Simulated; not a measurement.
Geometry optimisation, DFT PBE-D3(BJ), scalar-relativistic, plane waves, PAW.

Input:

```yaml
accuracy: low
crystal:
  lattice:
    - [6.120578, 0.0, 0.0]
    - [0.0, 6.120578, 0.0]
    - [0.0, 0.0, 17.590434]
  atoms:
    - { symbol: Li, position: [0.5, 0.0, 0.0568491] }
    - { symbol: Ti, position: [0.0, 0.0, 0.0568491] }
    - { symbol: Pt, position: [0.25, 0.75, 0.317811] }
    - { symbol: Pt, position: [0.25, 0.25, 0.317811] }
    - { symbol: Li, position: [0.5, 0.5, 0.2308237] }
    - { symbol: Ti, position: [0.0, 0.5, 0.2308237] }
    - { symbol: Pt, position: [0.25, 0.25, 0.1438364] }
    - { symbol: Pt, position: [0.25, 0.75, 0.1438364] }
    - { symbol: Li, position: [0.0, 0.0, 0.2308237] }
    - { symbol: Ti, position: [0.5, 0.0, 0.2308237] }
    - { symbol: Pt, position: [0.75, 0.75, 0.1438364] }
    - { symbol: Pt, position: [0.75, 0.25, 0.1438364] }
    - { symbol: Li, position: [0.0, 0.5, 0.0568491] }
    - { symbol: Ti, position: [0.5, 0.5, 0.0568491] }
    - { symbol: Pt, position: [0.75, 0.25, 0.317811] }
    - { symbol: Pt, position: [0.75, 0.75, 0.317811] }
    - { symbol: C, position: [0.094883, 0.9043354, 0.4144545] }
    - { symbol: H, position: [0.2477402, 0.8773896, 0.4457215] }
    - { symbol: O, position: [-0.0257938, 0.9256083, 0.4684611] }
basis:
  ecutwfc: 420.0
kpoints:
  mp_grid: { grid: [3, 3, 1] }
hamiltonian:
  xc: pbe
  dispersion: d3bj
scf:
  occupations: { method: fermi_dirac, width: 0.15 }
  lower_state_search: "off"
relax:
  f_tol: 0.08
  max_steps: 25
  adjacent_minimum: "off"
  constraints: [{ sites: [0, 1, 12, 13] }]
```

Launched with:

```bash
$ dft run input.yaml --threads 4 --pin off --max-ram 10240MiB --backend cpu --events-out ev --progress --plain --runs-dir out
```

Task: Where does it end, and by what steps?

Result: The forces met the threshold. The threshold is loose, so the end isn't yet a minimum. The force dipped under the threshold on the way, but the program's further checks kept it going. Limits of this set-up: coarse k mesh, thin slab, slab without dipole correction, odd electron count without spin, low accuracy level. After 20 steps the energy has fallen by 2.023 eV; O19 moved furthest, 1.83 Å.

```
step  energy less start (eV)  largest force component (eV/Å)  accepted
   0                  0.0000                           2.265       yes
   1                 -1.1430                           2.958       yes
   2                 -1.5152                           2.779       yes
   3                 -1.7697                           0.880       yes
   4                 -1.7948                           1.738       yes
   5                 -1.8968                           0.480       yes
   6                 -1.9434                           0.198       yes
   7                 -1.9722                           0.106       yes
   8                 -1.9888                           0.130       yes
   9                 -1.9997                           0.201       yes
  10                 -2.0075                           0.269       yes
  11                 -1.9367                           1.505        no
  12                 -2.0123                           0.218       yes
  13                 -2.0162                           0.169       yes
  14                 -2.0191                           0.061       yes
  15                 -2.0191                           0.061       yes
  16                 -2.0202                           0.125       yes
  17                 -2.0038                           0.774        no
  18                 -2.0227                           0.027       yes
  19                 -2.0224                           0.233        no
  20                 -2.0232                           0.076       yes
```

```xyz
19
Lattice="6.1206 0.0000 0.0000 0.0000 6.1206 0.0000 0.0000 0.0000 17.5904" Properties=species:S:1:pos:R:3
Li 3.060 0.000 1.000
Ti 0.000 0.000 1.000
Pt 1.516 4.584 5.424
Pt 1.534 1.532 5.372
Li 3.066 3.057 3.997
Ti -0.013 3.048 3.974
Pt 1.529 1.531 2.309
Pt 1.531 4.590 2.408
Li -0.005 0.010 3.993
Ti 3.067 0.008 3.981
Pt 4.591 4.590 2.310
Pt 4.587 1.527 2.345
Li 0.000 3.060 1.000
Ti 3.060 3.060 1.000
Pt 4.588 1.532 5.397
Pt 4.589 4.598 5.368
C 1.480 4.587 7.428
H 2.317 5.178 7.871
O 0.658 4.034 8.119
```

The run took 120 s on 4 threads of Intel(R) Xeon(R) 6975P-C (Granite Rapids), with other jobs on the host, peak memory 2 GiB.
